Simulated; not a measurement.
# SiO2: properties of a relaxed candidate, part 3 of 3

The task, for SiO2: compute bands, density of states and charges, tighten the relaxation and compute its phonons.

DFT PBE+D3(BJ), scalar-relativistic, plane waves, PAW.

### Step 6. Phonons at the zone centre

The input, input.yaml:

```yaml
crystal:
  lattice:
    - [2.6873182805, 0.0003155655, 0.0128668353]
    - [1.343233466, 2.3273655208, 0.0328704303]
    - [1.3202717554, 0.7216624435, 4.5901708681]
  atoms:
    - { symbol: Si, position: [0.0, 0.0, 0.0] }
    - { symbol: O, position: [0.2666817592, 0.2668693181, 0.1999647872] }
    - { symbol: O, position: [0.7333182408, 0.7331306819, 0.8000352128] }
basis:
  ecutwfc: 420
kpoints:
  mp_grid: { grid: [10, 10, 6] }
hamiltonian:
  xc: pbe
  dispersion: d3bj
scf:
  occupations: { method: fixed }
output:
  eigenvalues: true
phonons:
  method: dfpt
  dielectric: true
  rigid_motions: translations
  eigenvectors: true
```

Started as:

```bash
$ dft run input.yaml --threads 1 --pin off --max-ram 2560MiB --backend cpu --events-out ev --progress --plain --runs-dir out
```

Standard output:

```text
Warning: RAYON_NUM_THREADS=1 ignored (pool sized by the plan → 1); use --threads N
Engine: dft, x86_64-unknown-linux-gnu
Pseudopotentials: kind: paw
Pseudopotential: Si, paw, valence charge 4, recommended cutoff 420 eV (normal), Si.paw
Pseudopotential: O, paw, valence charge 6, recommended cutoff 420 eV (normal), O.paw
Functional definition: PBE
  parameter kappa = 0.804
  parameter beta = 0.06672455060314922
  exchange = pbe_x(kappa = kappa, mu = beta*pi^2/3)
  correlation = pbe_c(beta = beta)
Crystal: 3 atoms, lattice volume = 28.616 Å³
Basis set: ecut = 420 eV, 561 PW (Γ), exchange–correlation on 36×36×72 points (8 copies of the dense FFT grid, shifted against one another)
Bands: 12, of which v1, the nominal top of the filled ones, is band 8 counted from 1 (7 counted from 0)
Symmetry: 2 space group operations
k-points: 304 of 600 (irreducible under 1 space group operation, time reversal used)
Non-local potential: Si, projectors of the file, l = 0: 2, l = 1: 2, l = 2: 2
Non-local potential: O, projectors of the file, l = 0: 2, l = 1: 2, l = 2: 1
PAW form: soft (Blöchl's): semilocal exchange-correlation on the pseudo side does not see the compensation charge
PAW one-centre angular grid: Si, 110 points (default); XC on 64 Gauss nodes
PAW one-centre angular grid: O, 110 points (default); XC on 64 Gauss nodes
Initial density: superposition of atomic densities (neutral atoms: chi_scale 0, normalization atom), corrected by the library's trained network
Initial wavefunctions: pseudopotential atomic-orbital guess
Functional: x = pbe(κ = 0.804, μ = 0.2195149727645171), c = pbe(β = 0.06672455060314922)
SCF iter   1: F=—  HF=-1773.676538 eV  |F-HF|=—  |Δ(HF+E_count)|=         —  Δρ=2.60e-3  dr2=1.98e-3  ethr=1.77e-3  ⟨swp⟩=5.1  Hψ=21523  notcnv=0  defer=601
preconditioner: auto → none  [insulator: Δε(μ)=6.165 eV  Ē_g=18.757 eV  n_scr=2 (ndim 8)  ℏωp=27.8 eV  f_vac=0.075  ε∞_Penn≈3.2]
SCF iter   2: F=—  HF=-1773.676705 eV  |F-HF|=—  |Δ(HF+E_count)|=   1.66e-4  Δρ=1.16e-3  dr2=1.59e-4  ethr=1.24e-5  ⟨swp⟩=2.5  Hψ=8946  notcnv=0  defer=608
SCF iter   3: F=—  HF=-1773.676833 eV  |F-HF|=—  |Δ(HF+E_count)|=   1.29e-4  Δρ=5.93e-4  dr2=3.07e-5  ethr=9.93e-7  ⟨swp⟩=2.0  Hψ=5868  notcnv=0  defer=608
SCF iter   4: F=—  HF=-1773.676883 eV  |F-HF|=—  |Δ(HF+E_count)|=   5.00e-5  Δρ=2.08e-4  dr2=8.21e-6  ethr=1.92e-7  ⟨swp⟩=2.0  Hψ=5865  notcnv=0  defer=597
SCF iter   5: F=—  HF=-1773.676883 eV  |F-HF|=—  |Δ(HF+E_count)|=   5.83e-8  Δρ=2.99e-5  dr2=1.08e-7  ethr=5.13e-8  ⟨swp⟩=2.3  Hψ=5601  notcnv=0  defer=248
SCF iter   6: F=—  HF=-1773.676884 eV  |F-HF|=—  |Δ(HF+E_count)|=   2.86e-7  Δρ=3.99e-6  dr2=7.91e-9  ethr=6.72e-10  ⟨swp⟩=2.1  Hψ=6198  notcnv=0  defer=131
SCF iter   7: F=—  HF=-1773.676884 eV  |F-HF|=—  |Δ(HF+E_count)|=   1.36e-9  Δρ=1.09e-6  dr2=6.30e-10  ethr=4.94e-11  ⟨swp⟩=2.1  Hψ=5299  notcnv=0  defer=131
SCF iter   8: F=-1773.676884 eV  HF=-1773.676884 eV  |F-HF|=2.27e-13  |Δ(HF+E_count)|=  1.41e-10  Δρ=8.91e-8  dr2=2.29e-12  ethr=1.00e-12  ⟨swp⟩=9.9  Hψ=26520  notcnv=0
SCF 1 converged in 8 iterations: F = -1773.676884 eV  dr2 = 2.29e-12
DFPT response loops at Γ: preconditioner auto → none (the input reference at scf.mixing.eps_inf says where Resta's filter doesn't serve); β = 0.50; Broyden in place of MSR1
SCF converged after 8 iterations
Free energy (F): -1773.676884 eV
Harris-Foulkes:  -1773.676884 eV  (|F-HF|=2.27e-13)
Internal energy: -1773.676884 eV  (E = F + TS)
E sigma→0 (E₀):  -1773.676884 eV
Fermi energy:    6.146701 eV
--- Per-component energies (eV) ---
  E_band       = -18.963143
  E_kinetic    = 405.036582
  E_local      = -849.458818  (includes V_loc(G=0)·N_el)
  E_nonlocal   = 117.986232
  E_hartree    = 311.208648
  E_xc         = -206.025688
  E_vxc        = -239.743044  (∫ρ·V_xc dr)
  E_paw        = -829.917015  (= ΣΔE_a)
  E_vpaw       = -75.206432  (= ΣTr[D̂ρ^β])
  E_aug_tail   = 0.005052  (compensation charges beyond the density's cutoff)
  E_ewald      = -721.948724
  E_disp       = -0.563154  (pairwise vdW)
  E_smearing   = -0.000000  (= −TS)
  E_closure    = -0.000000  (closes the sum)
  Σ components = -1773.676884   (vs F -1773.676884, Δ=0.00e0)
--- Band table (eV; the first three rows and the last of 304) ---
  k-point 0: bands = ["-15.3366", "-11.4444", "0.7228", "3.8155", "3.8158", "4.9200", "4.9202", "5.9044", "12.3069", "14.2955", "19.3078", "19.3084"]
  k-point 1: bands = ["-15.3188", "-11.4900", "0.9313", "3.8217", "3.8219", "4.9106", "4.9107", "5.5939", "12.5401", "14.3228", "19.3286", "19.3292"]
  k-point 2: bands = ["-15.2821", "-11.5813", "1.4292", "3.8347", "3.8347", "4.8929", "4.8930", "4.9207", "13.0065", "14.3745", "19.2910", "19.3715"]
  k-point 303: bands = ["-12.4619", "-11.4302", "-2.1476", "-0.2590", "2.0872", "3.9962", "4.4302", "4.6151", "14.0614", "16.6739", "19.4060", "20.7805"]
--- Phonons (Γ-DFPT): 6 representative perturbations + reference, on 304 of 600 k-points (Σ response iterations 20) ---
  k mesh reduced under 1 symmetry operation, with k and −k counted as one. Each operation leaves every solved perturbation unchanged. A smaller set is not considered because the run solves the response to a homogeneous field
  ASR residual: 1.576e-5 → 0.000e0 eV/Å²; symmetrization residual: 8.067e-7 eV/Å²
  pairwise dispersion correction: d3bj (s6 = 1.0, s8 = 0.7875, a1 = 0.4289, a2_bohr = 4.4407), with the weights of each atom's references fixed at the reference crystal's, and the forces and stress that the weights' published response gives there kept as a pressure on the atom's counted neighbours (hamiltonian.dispersion)
  ASR residual per site (eV/Å²): 1.58e-5 9.21e-6 9.21e-6
  Γ frequencies (cm⁻¹): 0.00 0.00 0.00 538.14 538.15 555.93 555.98 693.80 834.33
  ε∞ (high-frequency dielectric tensor):
        3.240941    -0.000070     0.004143
       -0.000070     3.240899     0.009838
        0.004145     0.009840     2.373308
  ε⁰ (static dielectric tensor: ions relaxed, cell fixed):
        9.236667    -0.000626     0.029608
       -0.000626     9.237137     0.070367
        0.029610     0.070369     3.026223
  ε⁰ − ε∞ (ionic part):
        5.995725    -0.000556     0.025465
       -0.000556     5.996238     0.060529
        0.025465     0.060529     0.652915
  softest optical mode at Γ: 538.14 cm⁻¹; the repairs (sum rule, projections) moved no ω² at Γ by more than (0.58 cm⁻¹)²
  Born effective charges Z* (e; rows j = field, columns β = displacement):
    site 0:
         4.01504   -0.00012    0.00969
        -0.00012    4.01488    0.02300
         0.00969    0.02301    1.98738
    site 1:
        -2.00752    0.00006   -0.00484
         0.00006   -2.00744   -0.01150
        -0.00485   -0.01151   -0.99369
    site 2:
        -2.00752    0.00006   -0.00484
         0.00006   -2.00744   -0.01150
        -0.00485   -0.01151   -0.99369
  Z* charge neutrality: 3.008e-5 e pre-enforcement
  k-mesh period / interband length: 26.9 Å / 1.21 Å = 22.24 at k = (0.0000, 0.0000, 0.0000), direct gap 6.403 eV — 14 or more, which is no proof of convergence
  optical modes at Γ without the LO–TO term, one row a degenerate level:
      ω (cm⁻¹)  modes    IR ((D/Å)²/amu)
        538.14      1             0.0000
        538.15      1             0.0000
        555.93      1            24.8667
        555.98      1            24.8659
        693.80      1             0.0000
        834.33      1             6.0904
  optical modes at Γ + LO–TO along q̂ = [1.0000, 0.0000, 0.0000]:
      ω (cm⁻¹)  modes    IR ((D/Å)²/amu)
        538.14      1             0.0000
        538.15      1             0.0000
        555.93      1            24.8666
        693.80      1             0.0000
        834.33      1             6.0913
        938.59      1            24.8650
  optical modes at Γ + LO–TO along q̂ = [0.0000, 1.0000, 0.0000]:
      ω (cm⁻¹)  modes    IR ((D/Å)²/amu)
        538.14      1             0.0000
        538.15      1             0.0000
        555.97      1            24.8660
        693.80      1             0.0000
        834.31      1             6.0959
        938.57      1            24.8611
  optical modes at Γ + LO–TO along q̂ = [0.0000, 0.0000, 1.0000]:
      ω (cm⁻¹)  modes    IR ((D/Å)²/amu)
        538.14      1             0.0000
        538.15      1             0.0000
        555.95      1            24.8663
        556.02      1            24.8650
        693.80      1             0.0000
        942.01      1             6.0916
```

Run time: 1.8 min. Hardware: 1 thread of AMD EPYC 7R43 (Zen 3), shared host; peak memory 0.71 GiB.

The optical modes at Γ, the three translations left out and without the macroscopic field of LO modes (i: imaginary):

```
cm⁻¹    THz  modes  IR intensity ((D/Å)²/amu)
 538  16.13      1                       0.00
 538  16.13      1                       0.00
 556  16.67      1                      24.87
 556  16.67      1                      24.87
 694  20.80      1                       0.00
 834  25.01      1                       6.09
```

Displacements in the lowest optical mode (538 cm⁻¹), eigenvector over the root of the mass, scaled so that the longest move is 1. It is one member of a degenerate level, so its direction within the level is arbitrary.

```
atom      x      y      z
 Si1   0.00   0.00   0.00
  O2  -0.32   0.95   0.01
  O3   0.32  -0.95  -0.01
```

Displacements in the highest mode (834 cm⁻¹), eigenvector over the root of the mass, scaled so that the longest move is 1.

```
atom     x      y      z
 Si1  0.00   0.01  -1.00
  O2  0.00  -0.01   0.88
  O3  0.00  -0.01   0.88
```

Born effective charges (e), diagonal parts, one row a distinct site:

```
atom   Z*xx   Z*yy   Z*zz   mean
 Si1   4.01   4.01   1.99   3.34
  O2  -2.01  -2.01  -0.99  -1.67
```

Each polar mode adds Δε = (4.92064×10⁷/V)·S/ν² along y (S its oscillator strength in e²/amu, ν in cm⁻¹, V = 28.62 Å³):

```
ν (cm⁻¹)    S_yy    Δε
   555.9  1.0208  5.68
   556.0  0.0569  0.32
```

The sum is 6.00; with ε∞,yy = 3.24 that makes 9.24, and the run's static tensor has 9.24.

### Step 7. Results

This closing draws on all 3 parts.

| quantity | value |
| --- | --- |
| gap | 6.16 eV |
| Bader charges | Si +3.24, O -1.62 e |
| optical modes at Γ (without the LO field) | 538 to 834 cm⁻¹ |
| ε∞, principal values | 2.37, 3.24, 3.24 |
| ε0 with the ions free | 3.0, 9.2, 9.2 |
| mean Born charges | Si +3.34, O -1.67 e |
| LO modes for q along y | 939 cm⁻¹ |

**Reading.** It has a gap of 6.16 eV; the smallest value lies off the path, on the mesh. Of the projected weight, the top eV of the valence band is O 2p (99 %), and the lowest eV of the conduction band Si 3s (52 %) and O 2s (29 %). The charge transfer is large (3.2 e by Bader), and the ELF peak of 0.86 on the O–Si line shows directed, polar covalent bonding. No zone-centre mode is imaginary. That tests stability at Γ alone. The ions give 59 % of the static dielectric constant, most of it from the mode at 556 cm⁻¹.
